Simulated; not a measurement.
# Ir (100): what the settings of a slab run do, part 2 of 2

How much do vacuum, thickness, mesh, cutoff and the like matter for a slab of Ir (100)? Settings are changed run by run, sound or not.

DFT PBE, scalar-relativistic, plane waves, PAW. The steps go on from the part before.

## 8. Try: dipole correction along a

input.yaml reads:

```yaml
crystal:
  lattice:
    - [2.7369678023, 0.0, 0.0]
    - [0.0, 2.7369678023, 0.0]
    - [0.0, 0.0, 24.6766424644]
  atoms:
    - { symbol: Ir, position: [0.5, 0.5, 0.3039311369] }
    - { symbol: Ir, position: [0.0, 0.0, 0.3823586822] }
    - { symbol: Ir, position: [0.5, 0.5, 0.4607862274] }
    - { symbol: Ir, position: [0.0, 0.0, 0.5392137726] }
    - { symbol: Ir, position: [0.5, 0.5, 0.6176413178] }
    - { symbol: Ir, position: [0.0, 0.0, 0.6960688631] }
basis:
  ecutwfc: 420
kpoints:
  mp_grid: { grid: [13, 13, 1] }
hamiltonian:
  xc: pbe
scf:
  occupations: { method: gaussian, width: 0.1 }
output:
  forces: true
  stress: true
  eigenvalues: true
efield:
  axis: 1
  dipole_correction: true
  ramp_width: 0.04
```

Command:

```bash
$ dft run input.yaml --threads 1 --pin off --max-ram 2560MiB --backend cpu --events-out ev --progress --plain --runs-dir out
```

Standard output (excerpt; [...] marks lines left out):

```text
Warning: RAYON_NUM_THREADS=1 ignored (pool sized by the plan → 1); use --threads N
[...]
Pseudopotentials: kind: paw
Pseudopotential: Ir, paw, valence charge 17, recommended cutoff 420 eV (normal), Ir.paw
Functional definition: PBE
[...]
Crystal: 6 atoms, lattice volume = 184.853 Å³
Basis set: ecut = 420 eV, 3679 PW (Γ), exchange–correlation on 40×40×360 points (8 copies of the dense FFT grid, shifted against one another)
Bands: 62, of which v1, the nominal top of the filled ones, is band 51 counted from 1 (50 counted from 0)
Symmetry: 2 space group operations
k-points: 49 of 169 (time reversal used)
[...]
SCF iter   1: F=—  HF=-71609.184073 eV  |F-HF|=—  |Δ(HF+E_count)|=         —  Δρ=1.35e-2  dr2=5.36e0  ethr=1.77e-3  p=0.000 e·Å  D=8.57e-15 V/Å  ΔV_dip=-0.00 eV  dr2_dipole=1.26e-11  V_vac-E_F(+/−)=-3.58/-3.58 eV  ⟨swp⟩=7.6  Hψ=12957  notcnv=0  defer=17
[...]
WARN: efield: at this solve's end the planar-averaged density reaches 6.82e-1 e/Å³ inside the ramp window [0.3646, 0.1354] (bound 1e-5 e/Å³); the window's nearer edge stands 0.00 Å from this solve's nearest atom along the axis. Its work functions, free energy, forces, stress, dipole, [...]
E sigma→0 (E₀):  -71609.076483 eV
Entropy (-TS):   -0.034957 eV (-5.826 meV/atom)
Fermi energy:    8.796060 eV
Dipole field:    D = 0.000000 V/Å  (p = 0.000000 e·Å, saw-weighted, corrected)
Work function:   Φ+ = -3.3342 eV (in doubt: plateau slope 3.1e0 eV/Å)   Φ− = -3.3342 eV (in doubt: plateau slope 3.1e0 eV/Å)
Levels:          The Fermi level and band energies are counted from a zero that moves with the ramp; work functions are not
Vacuum region:   at the solve's end the planar-averaged density reaches 6.82e-1 e/Å³ inside the ramp window [0.3646, 0.1354] (bound 1e-5 e/Å³)
[...]
--- Forces (eV/Å), atoms counted from 1 ---
  atom   1  Ir    -0.00000195     0.00000000     0.95274618
  atom   2  Ir    -0.00000184     0.00000000    -0.87713864
  atom   3  Ir    -0.00000193     0.00000000    -0.31011465
  atom   4  Ir    -0.00000192     0.00000000     0.31011487
  atom   5  Ir    -0.00000194     0.00000000     0.87713827
  atom   6  Ir    -0.00000193     0.00000000    -0.95274556
[...]
--- Stress (GPa, compression-positive) ---
       -4.816516       0.000000       0.000000
        0.000000      -4.816516       0.000000
        0.000000       0.000000      -3.057239
  P = ⅓ Tr σ = -4.2301 GPa (-42.301 kbar)
--- Band table (eV; the first three rows and the last of 49) ---
[...]
```

It took 40 s on 1 thread of Arm Neoverse V2, shared host; peak memory 0.61 GiB.

Read from this run: work function -3.33 eV. The log marks the vacuum level as in doubt, so these levels are not sound.

## 9. Try: vacuum of 5 Å

input.yaml reads:

```yaml
crystal:
  lattice:
    - [2.7369678023, 0.0, 0.0]
    - [0.0, 2.7369678023, 0.0]
    - [0.0, 0.0, 14.6766424644]
  atoms:
    - { symbol: Ir, position: [0.5, 0.5, 0.1703386865] }
    - { symbol: Ir, position: [0.0, 0.0, 0.3022032119] }
    - { symbol: Ir, position: [0.5, 0.5, 0.4340677373] }
    - { symbol: Ir, position: [0.0, 0.0, 0.5659322627] }
    - { symbol: Ir, position: [0.5, 0.5, 0.6977967881] }
    - { symbol: Ir, position: [0.0, 0.0, 0.8296613135] }
basis:
  ecutwfc: 420
kpoints:
  mp_grid: { grid: [13, 13, 1] }
hamiltonian:
  xc: pbe
scf:
  occupations: { method: gaussian, width: 0.1 }
output:
  forces: true
  stress: true
  eigenvalues: true
efield:
  axis: 3
  dipole_correction: true
  ramp_width: 0.04
```

Command:

```bash
$ dft run input.yaml --threads 1 --pin off --max-ram 2560MiB --backend cpu --events-out ev --progress --plain --runs-dir out
```

Standard output (excerpt; [...] marks lines left out):

```text
Warning: RAYON_NUM_THREADS=1 ignored (pool sized by the plan → 1); use --threads N
[...]
[... 3 set-up lines as earlier in the session ...]
[...]
Crystal: 6 atoms, lattice volume = 109.943 Å³
Basis set: ecut = 420 eV, 2205 PW (Γ), exchange–correlation on 40×40×200 points (8 copies of the dense FFT grid, shifted against one another)
Bands: 62, of which v1, the nominal top of the filled ones, is band 51 counted from 1 (50 counted from 0)
[... 1 set-up line as earlier in the session ...]
k-points: 28 of 169
[...]
SCF iter   1: F=—  HF=-71609.217537 eV  |F-HF|=—  |Δ(HF+E_count)|=         —  Δρ=1.76e-2  dr2=5.62e0  ethr=1.77e-3  p=-0.000 e·Å  D=-4.56e-14 V/Å  ΔV_dip=0.00 eV  dr2_dipole=1.32e-6  V_vac-E_F(+/−)=3.86/3.86 eV  ⟨swp⟩=6.1  Hψ=6238  notcnv=0  defer=3
[...]
WARN: efield: at this solve's end the planar-averaged density reaches 8.04e-2 e/Å³ inside the ramp window [0.9119, 0.0881] (bound 1e-5 e/Å³); the window's nearer edge stands 1.21 Å from this solve's nearest atom along the axis. Its work functions, free energy, forces, stress, dipole, [...]
E sigma→0 (E₀):  -71609.098810 eV
Entropy (-TS):   -0.033528 eV (-5.588 meV/atom)
Fermi energy:    18.565656 eV
Dipole field:    D = 0.000015 V/Å  (p = 0.000009 e·Å, saw-weighted, corrected)
Work function:   Φ+ = 4.4177 eV (in doubt: plateau slope 8.3e0 eV/Å)   Φ− = 4.4179 eV (in doubt: plateau slope 8.3e0 eV/Å)
Levels:          The Fermi level and band energies are counted from a zero that moves with the ramp; work functions are not
Vacuum region:   at the solve's end the planar-averaged density reaches 8.04e-2 e/Å³ inside the ramp window [0.9119, 0.0881] (bound 1e-5 e/Å³)
[...]
--- Forces (eV/Å), atoms counted from 1 ---
  atom   1  Ir     0.00000000     0.00000000     0.90184298
  atom   2  Ir    -0.00000000     0.00000000    -0.87574982
  atom   3  Ir    -0.00000000     0.00000000    -0.29616837
  atom   4  Ir    -0.00000000     0.00000000     0.29616820
  atom   5  Ir    -0.00000000     0.00000000     0.87575010
  atom   6  Ir    -0.00000000     0.00000000    -0.90185844
[...]
--- Stress (GPa, compression-positive) ---
       -7.957721       0.000000       0.000000
        0.000000      -7.957721       0.000000
        0.000000       0.000000      -5.585191
  P = ⅓ Tr σ = -7.1669 GPa (-71.669 kbar)
--- Band table (eV; the first three rows and the last of 28) ---
[...]
```

It took 15 s on 1 thread of Arm Neoverse V2, shared host; peak memory 0.39 GiB.

From the log: work function 4.42 eV. The log marks the vacuum level as in doubt, so these levels are not sound.

## 10. Changed: field of 4.0 V/Å along c

input.yaml reads:

```yaml
crystal:
  lattice:
    - [2.7369678023, 0.0, 0.0]
    - [0.0, 2.7369678023, 0.0]
    - [0.0, 0.0, 24.6766424644]
  atoms:
    - { symbol: Ir, position: [0.5, 0.5, 0.3039311369] }
    - { symbol: Ir, position: [0.0, 0.0, 0.3823586822] }
    - { symbol: Ir, position: [0.5, 0.5, 0.4607862274] }
    - { symbol: Ir, position: [0.0, 0.0, 0.5392137726] }
    - { symbol: Ir, position: [0.5, 0.5, 0.6176413178] }
    - { symbol: Ir, position: [0.0, 0.0, 0.6960688631] }
basis:
  ecutwfc: 420
kpoints:
  mp_grid: { grid: [13, 13, 1] }
hamiltonian:
  xc: pbe
scf:
  occupations: { method: gaussian, width: 0.1 }
  max_iter: 62
output:
  forces: true
  stress: true
  eigenvalues: true
efield:
  axis: 3
  dipole_correction: true
  ramp_width: 0.04
  amplitude: 4.0
```

Command:

```bash
$ dft run input.yaml --threads 1 --pin off --max-ram 2560MiB --backend cpu --events-out ev --progress --plain --runs-dir out
```

Standard output (excerpt; [...] marks lines left out):

```text
[...]
SCF converged after 11 iterations
Free energy (F): -71613.401984 eV
[...]
E sigma→0 (E₀):  -71613.385541 eV
Entropy (-TS):   -0.032887 eV (-5.481 meV/atom)
Fermi energy:    8.262067 eV
Dipole field:    D = 2.122110 V/Å  (p = 2.167862 e·Å, saw-weighted, corrected)
Work function:   not extracted (applied field tilts the vacuum); planar V_es + V_field profile in the machine report
Levels:          The Fermi level and band energies are counted from a zero that moves with the ramp; work functions are not
Vacuum region:   at the solve's end the planar-averaged density reaches 2.91e-3 e/Å³ inside the ramp window [0.9395, 0.1699] (bound 1e-5 e/Å³)
[...]
--- Forces (eV/Å), atoms counted from 1 ---
  atom   1  Ir     0.00000000     0.00000000     0.71312114
  atom   2  Ir     0.00000000     0.00000000    -0.93836682
  atom   3  Ir    -0.00000000     0.00000000    -0.26090929
  atom   4  Ir    -0.00000000     0.00000000     0.38815914
  atom   5  Ir     0.00000000     0.00000000     0.85148317
  atom   6  Ir     0.00000000     0.00000000    -0.65944021
[...]
--- Stress (GPa, compression-positive) ---
       -1.122332       0.000000       0.000000
        0.000000      -1.122332       0.000000
        0.000000       0.000000      -0.085617
  P = ⅓ Tr σ = -0.7768 GPa (-7.768 kbar)
--- Band table (eV; the first three rows and the last of 28) ---
[...]
```

It took 42 s on 1 thread of Arm Neoverse V2, shared host; peak memory 0.48 GiB.

## 11. All changes side by side

The summary covers parts 1 to 2.

| change | outcome | SCF cycles | time | ΔE (meV/atom) | Δγ (J/m²) | Δφ, top face (eV) | largest force (eV/Å) |
| --- | --- | --- | --- | --- | --- | --- | --- |
| base run | converged | 9 | 34 s | 0 | 0 | 0 | 0.953 |
| isolated along c | converged with warnings | 9 | 39 s | 0.0 | 0.000 | 0.00 | 0.953 |
| functional PBEsol | converged | 9 | 40 s |  |  | +0.12 | 1.479 |
| at most 5 SCF cycles | not converged | 5 | 27 s |  |  |  |  |
| the slab 1 repeat of the bulk cell thinner | converged | 8 | 27 s | +98.3 | +0.031 | -0.01 | 1.127 |
| vacuum of 3 Å | converged with warnings | 13 | 14 s | -177.3 | -1.138 | -14.88 | 0.867 |
| occupations gaussian 0.5 eV | converged | 9 | 24 s | +4.4 | +0.028 | -0.03 | 0.879 |
| dipole correction along a | converged with warnings | 9 | 40 s | 0.0 | 0.000 | -8.89 | 0.953 |
| vacuum of 5 Å | converged with warnings | 9 | 15 s | -3.7 | -0.024 | -1.14 | 0.902 |
| field of 4.0 V/Å along c | converged with warnings | 11 | 42 s | -718.2 |  |  | 0.938 |

What this shows: Changes count from the base run, and γ keeps the base's bulk energy; total energies of different functionals are not compared. No result came from: at most 5 SCF cycles. The surface energy moves most with vacuum of 3 Å (-1.138 J/m²). The work function is most disturbed by vacuum of 3 Å (-14.88 eV). Runs at poor settings converge too, but their values are no properties of the surface.
